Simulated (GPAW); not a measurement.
# HfMoC2 (P4/mmm) in GPAW: settings compared

The runs below take HfMoC2 through single point, relaxation of cell and atoms, with LDA, PBEsol.

All numbers are computed with GPAW 26.7.0; they aren't measurements. Logs are shortened: lines on timing, memory, paths and dates and some standing lists are left out, and cuts for length are marked. The log counts tension as positive stress, the text compression.

## 1. The structure

It takes space group P4/mmm (No. 123, tetragonal). Conventional cell: a = 3.191 Å, b = 3.191 Å, c = 4.485 Å, α = 90.00°, β = 90.00°, γ = 90.00°. Around Hf (site symmetry 4/mmm) lie 6 C at 2.24 to 2.26 Å. Mo (site symmetry 4/mmm) has 6 C at 2.24 to 2.26 Å as nearest neighbours. C (site symmetry 4/mmm) has 2 Mo at 2.24 Å and 4 Hf at 2.26 Å as nearest neighbours. Around C (site symmetry 4/mmm) lie 2 Hf at 2.24 Å and 4 Mo at 2.26 Å.

The cell comes from a database or a generator and needn't be the stable form of this composition.

## 2. Single point, LDA

Contents of run.py:

```python
from ase import Atoms
from ase.dft.bandgap import bandgap
from ase.io import write
from ase.units import GPa
from gpaw import GPAW, PW

atoms = Atoms(['Hf', 'Mo', 'C', 'C'],
              cell=[[3.191423, 0.0, 0.0],
                    [0.0, 3.191423, 0.0],
                    [0.0, 0.0, 4.485164]],
              scaled_positions=[[0.0, 0.0, 0.0],
                                [0.5, 0.5, 0.5],
                                [0.5, 0.5, 0.0],
                                [0.0, 0.0, 0.5]],
              pbc=True)

calc = GPAW(mode=PW(600),
            xc='LDA',
            kpts={'size': (7, 7, 5), 'gamma': True},
            occupations={'name': 'fermi-dirac', 'width': 0.05},
            nbands=33,
            maxiter=120,
            txt='gpaw.txt')
atoms.calc = calc
energy = atoms.get_potential_energy()
forces = atoms.get_forces()
stress = atoms.get_stress()
calc.write('gs.gpw')
write('result.traj', atoms)
print(f'Energy: {energy:.6f} eV')
print('Forces (eV/A):')
print(forces.round(4))
print('Stress (GPa):', (stress / GPa).round(3))
print('Fermi level:', round(calc.get_fermi_level(), 4), 'eV')
print(f'Gap: {bandgap(calc)[0]:.4f} eV, direct: {bandgap(calc, direct=True)[0]:.4f} eV')
```

Potentials or basis: the program's PAW data sets (release 1.2.1) made for this functional, pw.

On the command line:

```bash
$ OMP_NUM_THREADS=1 python run.py
```

gpaw.txt:

```text
__  _  _
 | _ |_)|_||  |
 |__||  | ||/\| - 26.7.0

Input parameters:
  mode=PW(ecut=600.0),
  kpts=MonkhorstPack(size=(7, 7, 5), gamma=True),
  maxiter=120,
  nbands=33,
  occupations=Occupations(name='fermi-dirac', width=0.05),
  xc=XC(name='LDA')

Diagonalizing LCAO Hamiltonian
Converting LCAO to pw mode
   .-------.
  /|       |
 * |       |
 | |       |
 | |  Mo   |
 C |       |
 | .-------.
 |/   C   /
 Hf------*

Atoms  # Å, Bohr magnetons
|   | symbol |        x |        y |        z |    initial magnetic moments |
|---|--------|----------|----------|----------|-----------------------------|
| 0 |     Hf | 0.000000 | 0.000000 | 0.000000 | ( 0.0000,  0.0000,  0.0000) |
| 1 |     Mo | 1.595711 | 1.595711 | 2.242582 | ( 0.0000,  0.0000,  0.0000) |
| 2 |      C | 1.595711 | 1.595711 | 0.000000 | ( 0.0000,  0.0000,  0.0000) |
| 3 |      C | 0.000000 | 0.000000 | 2.242582 | ( 0.0000,  0.0000,  0.0000) |

Unit cell  # Å
| periodic |        x |        y |        z |  lengths |    angles |
|----------|----------|----------|----------|----------|-----------|
|      yes | 3.191423 | 0.000000 | 0.000000 | 3.191423 | 90.000000 |
|      yes | 0.000000 | 3.191423 | 0.000000 | 3.191423 | 90.000000 |
|      yes | 0.000000 | 0.000000 | 4.485164 | 4.485164 | 90.000000 |

Number of symmetries: 16
Symmetry operations  # r_c * U_cc + t_c -> r_c
|    | kind |            matrix            |
|----|------|------------------------------|
|  0 |  E   |  1, 0, 0,  0, 1, 0,  0, 0, 1 |
|  1 |  σ   |  1, 0, 0,  0, 1, 0,  0, 0,-1 |
|  2 |  σ   |  1, 0, 0,  0,-1, 0,  0, 0, 1 |
|  3 |  C2  |  1, 0, 0,  0,-1, 0,  0, 0,-1 |
|  4 |  σ   |  0, 1, 0,  1, 0, 0,  0, 0, 1 |
|  5 |  C2  |  0, 1, 0,  1, 0, 0,  0, 0,-1 |
|  6 |  C4  |  0, 1, 0, -1, 0, 0,  0, 0, 1 |
|  7 |  S4  |  0, 1, 0, -1, 0, 0,  0, 0,-1 |
|  8 |  C4  |  0,-1, 0,  1, 0, 0,  0, 0, 1 |
|  9 |  S4  |  0,-1, 0,  1, 0, 0,  0, 0,-1 |
| 10 |  σ   |  0,-1, 0, -1, 0, 0,  0, 0, 1 |
| 11 |  C2  |  0,-1, 0, -1, 0, 0,  0, 0,-1 |
| 12 |  σ   | -1, 0, 0,  0, 1, 0,  0, 0, 1 |
| 13 |  C2  | -1, 0, 0,  0, 1, 0,  0, 0,-1 |
| 14 |  C2  | -1, 0, 0,  0,-1, 0,  0, 0, 1 |
| 15 |  i   | -1, 0, 0,  0,-1, 0,  0, 0,-1 |

BZ-sampling:
  Number of BZ points: 245
  Number of IBZ points: 30

  Monkhorst-Pack size: [7, 7, 5]
  Monkhorst-Pack shift: [0, 0, 0]

K-points  # in reciprocal-cell coordinates
|     |                                coordinates |     weight |
|-----|--------------------------------------------|------------|
|   0 | (  0.00000000,   0.00000000,   0.00000000) | 0.00408163 |
|   1 | (  0.00000000,   0.00000000,   0.20000000) | 0.00816327 |
|   2 | (  0.00000000,   0.00000000,   0.40000000) | 0.00816327 |
|   3 | (  0.14285714,   0.00000000,   0.00000000) | 0.01632653 |
|   4 | (  0.14285714,   0.00000000,   0.20000000) | 0.03265306 |
|   5 | (  0.14285714,   0.00000000,   0.40000000) | 0.03265306 |
|   6 | (  0.14285714,   0.14285714,   0.00000000) | 0.01632653 |
|   7 | (  0.14285714,   0.14285714,   0.20000000) | 0.03265306 |
|   8 | (  0.14285714,   0.14285714,   0.40000000) | 0.03265306 |
|   9 | (  0.28571429,   0.00000000,   0.00000000) | 0.01632653 |
| ... |                                            |            |
|  29 | (  0.42857143,   0.42857143,   0.40000000) | 0.03265306 |

Plane wave coefficients: 1537
Cutoff: 600.0 eV

Spin-components: 1 (collinear spins)
Bands:           33
Projectors:      22
Spin-degeneracy: 2
Datatype:        complex128

Parallelization:
  kpt:    1
  domain: 1
  band:   1

Density:
  Valence electrons: 34.0
  Components: 1
  Grid points: [20 20 27]
  Charge: 0.0  # |e|

Potential:
  Grid points: [20 20 27]

species:
  Hf:
    name:    Hafnium
    Z:       72.0
    valence: 12
    core:    60
    charge:  0.0  # [|e|]
    compensation charges:
      type: gauss
      rc: 0.41  # [Å]
      lmax: 2
    cutoffs:
      filter: 2.36  # [Å]
      core: 4.02  # [Å]
    projectors
    | kind |    occ | energy [eV] | rcut [Å] |
    |------|--------|-------------|----------|
    |   5s |  2.000 |     -66.988 |    1.397 |
    |   6s |  2.000 |      -5.250 |    1.397 |
    |   5p |  6.000 |     -35.740 |    1.307 |
    |   6p |  0.000 |      -1.470 |    1.307 |
    |   5d |  2.000 |      -2.880 |    1.334 |
    |    d |        |      24.331 |    1.334 |

    Using partial waves for Hf as LCAO basis

  Mo:
    name:    Molybdenum
    Z:       42.0
    valence: 14
    core:    28
    charge:  0.0  # [|e|]
    compensation charges:
      type: gauss
      rc: 0.38  # [Å]
      lmax: 2
    cutoffs:
      filter: 2.16  # [Å]
      core: 1.42  # [Å]
    projectors
    | kind |    occ | energy [eV] | rcut [Å] |
    |------|--------|-------------|----------|
    |   4s |  2.000 |     -64.384 |    1.238 |
    |   5s |  1.000 |      -4.319 |    1.238 |
    |   4p |  6.000 |     -38.595 |    1.296 |
    |   5p |  0.000 |      -1.161 |    1.296 |
    |   4d |  5.000 |      -3.933 |    1.296 |
    |    d |        |      23.278 |    1.296 |

    Using partial waves for Mo as LCAO basis

  C:
    name:    Carbon
    Z:       6.0
    valence: 4
    core:    2
    charge:  0.0  # [|e|]
    compensation charges:
      type: gauss
      rc: 0.20  # [Å]
      lmax: 2
    cutoffs:
      filter: 1.14  # [Å]
      core: 1.14  # [Å]
    projectors
    | kind |    occ | energy [eV] | rcut [Å] |
    |------|--------|-------------|----------|
    |   2s |  2.000 |     -13.639 |    0.635 |
    |   2p |  2.000 |      -5.414 |    0.635 |
    |    s |        |      13.573 |    0.635 |
    |    p |        |      21.797 |    0.635 |
    |    d |        |       0.000 |    0.635 |

    Using partial waves for C as LCAO basis

Reference energy: -521698.746601  # eV

eigensolver:
  PPCG
  Converge bands: occupied
  niter=2

density mixing:
  MSR1-Mixer
  Pratt-step length: 0.05
  Maximum mixing coefficient: 0.75
  Old densities: 10
  SVD Regularization: 0.005
  Good broyden scale: 1.0
  Trust region scale: 1.0
  Backstep threshold: 4.0
  History deletion threshold: 6.0
  Fourier metric: weight=20.0, sigma=0.015

occupation numbers:
  Fermi-Dirac:
    width: 0.0500  # eV

poisson solver:
  ecut: 4800.0  # eV

xc functional:
  name: None

convergence criteria:
- Maximum [total energy] change in last 3 cyles: 0.0005 eV / valence electron
- Maximum integral of absolute [dens]ity change: 0.0001 electrons / valence electron
- Maximum integral of absolute [eigenst]ate change: 4e-08 eV^2 / valence electron
maximum number of iterations: 120

SCF iterations
|iter     | |      energy | eigst |  dens |
|---------|-|-------------|-------|-------|
|iter:   1| |  -50.343998 | +0.23 |       |
|iter:   2| |  -47.550293 | -1.76 | -0.77 |
|iter:   3| |  -42.991980 | -0.84 | -0.84 |
|iter:   4| |  -42.874222 | -2.27 | -1.47 |
|iter:   5| |  -42.849765 | -3.07 | -1.68 |
|iter:   6| |  -42.856167 | -3.23 | -1.97 |
|iter:   7| |  -42.853305c| -4.22 | -2.42 |
|iter:   8| |  -42.853249c| -5.00 | -2.96 |
|iter:   9| |  -42.853239c| -6.79 | -3.60 |
|iter:  10| |  -42.853236c| -7.93c| -4.19c|

Converged in 10 steps
Energy contributions relative to reference atoms: (reference = -521698.746601)

Energy contributions:
  Kinetic:          10.334087
  Coulomb:         -16.977029
  Zero:             -0.634696
  External:          0.000000
  Xc:              -35.568077
  Entropy:          -0.015043
  Spinorbit:         0.000000
  ----------------------------
  Free energy:     -42.860757
  Extrapolated:    -42.853236

dipole moment: (-17.915352, -17.915352, -25.171710)  # |e|*Ang

Fermi level: 12.388
Eigenvalues  # (at kpt = [0.000, 0.000, 0.000])
| band index |      eig [eV] | occ [0-2] |
|------------|---------------|-----------|
|          0 |       -49.480 |     2.000 |
|        ... |               |           |
|         10 |         8.437 |     2.000 |
|         11 |         8.758 |     2.000 |
|         12 |        11.102 |     2.000 |
|         13 |        11.102 |     2.000 |
|         14 |        11.249 |     2.000 |
|         15 |        11.249 |     2.000 |
[... 8 lines left out ...]
|         24 |        16.966 |     0.000 |
|         25 |        19.772 |     0.000 |
|        ... |               |           |
|         32 |        38.687 |     0.000 |

No gap
No difference between direct/indirect transitions

Forces  # eV/Ang
|        x |        y |       z |
|----------|----------|---------|
|  0.00000 |  0.00000 | 0.00000 |  # Hf   0
|  0.00000 |  0.00000 | 0.00000 |  # Mo   1
| -0.00000 | -0.00000 | 0.00000 |  # C    2
|  0.00000 |  0.00000 | 0.00000 |  # C    3

Stress tensor  # eV/Ang^3
|        x |        y |        z |
|----------|----------|----------|
| 0.087159 | 0.000000 | 0.000000 |
| 0.000000 | 0.087159 | 0.000000 |
| 0.000000 | 0.000000 | 0.089817 |

# Writing to gs.gpw (mode='')
```

stdout:

```text
Energy: -42.853236 eV
Forces (eV/A):
[[ 0.  0.  0.]
 [ 0.  0.  0.]
 [-0. -0.  0.]
 [ 0.  0.  0.]]
Stress (GPa): [13.964 13.964 14.39   0.     0.     0.   ]
Fermi level: 12.3878 eV
Gap: 0.0000 eV, direct: 0.0000 eV
```

Wall time 33 s (1 thread of Arm Neoverse V1, shared host); peak memory 0.18 GiB.

What came out:

```yaml
Free_energy: -42.8608 eV
Pressure: -14.1 GPa
Band_gap_on_the_k_mesh: none (metal or under the smearing width)
```

Caveat: the cutoff is short for stress and forces, so pressures can be off by a GPa or more. Spin-orbit coupling is left out, which matters for the levels of Hf.

## 3. Relaxation of cell and atoms, PBEsol

Contents of run.py:

```python
from ase import Atoms
from ase.filters import FrechetCellFilter
from ase.io import write
from ase.optimize import BFGS
from gpaw import GPAW, PW, setup_paths

setup_paths.insert(0, '.')

atoms = Atoms(['Hf', 'Mo', 'C', 'C'],
              cell=[[3.191423, 0.0, 0.0],
                    [0.0, 3.191423, 0.0],
                    [0.0, 0.0, 4.485164]],
              scaled_positions=[[0.0, 0.0, 0.0],
                                [0.5, 0.5, 0.5],
                                [0.5, 0.5, 0.0],
                                [0.0, 0.0, 0.5]],
              pbc=True)

calc = GPAW(mode=PW(800),
            xc='PBEsol',
            kpts={'size': (6, 6, 4), 'gamma': True},
            occupations={'name': 'fermi-dirac', 'width': 0.05},
            nbands=33,
            convergence={'density': 1e-05, 'forces': 0.0001},
            maxiter=150,
            txt='gpaw.txt')
atoms.calc = calc
opt = BFGS(FrechetCellFilter(atoms), trajectory='relax.traj', logfile='-')
done = opt.run(fmax=0.02, steps=60)
calc.write('gs.gpw')
write('result.traj', atoms)
print('Converged:', done)
print('Cell:', atoms.cell.cellpar().round(4))
print('Volume:', round(atoms.get_volume(), 4))
print(atoms.get_scaled_positions().round(5))
```

Potentials or basis: PAW data sets generated in the run's folder for this functional, pw.

On the command line:

```bash
$ gpaw-setup -f PBEsol C Hf Mo
$ OMP_NUM_THREADS=1 python run.py
```

Wall time 3.2 min (1 thread of Arm Neoverse V2, shared host); peak memory 0.32 GiB.

Results (log left out):

| Item | Value |
| --- | --- |
| Free energy | -41.1119 eV |
| Relaxed volume | 11.14 Å³/atom |
| Relaxed cell | a = 3.156 Å, b = 3.156 Å, c = 4.473 Å, α = 90.00°, β = 90.00°, γ = 90.00° |
| Space group after relaxing (to 0.05 Å) | P4/mmm (No. 123) |
| Energy gained by relaxing | 7.3 meV/atom |
| Ionic steps | 6 |
| Pressure after relaxing | -0.1 GPa |
| Band gap on the k mesh | none (metal or under the smearing width) |

Stress tensor (GPa, compression positive):
```
-0.18  0.00  0.00
 0.00 -0.18  0.00
 0.00  0.00 -0.01
```

The path:
```csv
step,energy change (eV),largest force (eV/Å),pressure (GPa),volume (Å³)
1,0.0000,0.0000,-7.25,45.68
2,-0.0108,0.0000,-5.76,45.43
3,-0.0283,0.0000,0.44,44.46
4,-0.0285,0.0000,0.20,44.49
5,-0.0289,0.0000,-0.13,44.54
6,-0.0290,0.0000,-0.12,44.54
```

Final structure:
```
CELL_PARAMETERS angstrom
3.15566 0.00000 0.00000
0.00000 3.15566 0.00000
0.00000 0.00000 4.47286
ATOMIC_POSITIONS crystal
Hf 0.00000 0.00000 0.00000
Mo 0.50000 0.50000 0.50000
C 0.50000 0.50000 0.00000
C 0.00000 0.00000 0.50000
```

Levels at points of the mesh, in eV from the Fermi level:
```csv
k point,band 14,band 15,band 16,band 17,band 18,band 19,band 20,band 21
"(0.00, 0.00, 0.00)",-1.39,-1.22,-1.22,-0.49,-0.41,0.07,0.21,0.21
"(0.00, 0.00, 0.50)",-2.13,-2.13,-1.80,-1.80,-1.51,-0.31,2.19,2.19
"(0.50, 0.00, 0.00)",-4.43,-3.91,-3.71,-0.41,0.99,2.27,3.21,3.32
"(0.50, 0.00, 0.50)",-5.25,-4.39,-4.38,1.05,1.08,1.82,4.62,5.41
"(0.50, 0.50, 0.00)",-3.93,-1.22,-1.05,-0.99,-0.99,1.09,1.45,2.62
"(0.50, 0.50, 0.50)",-4.31,-4.19,-4.19,1.14,1.14,1.46,3.01,3.01
```

Caveat: the real-space grid changes only in steps as the cell moves.
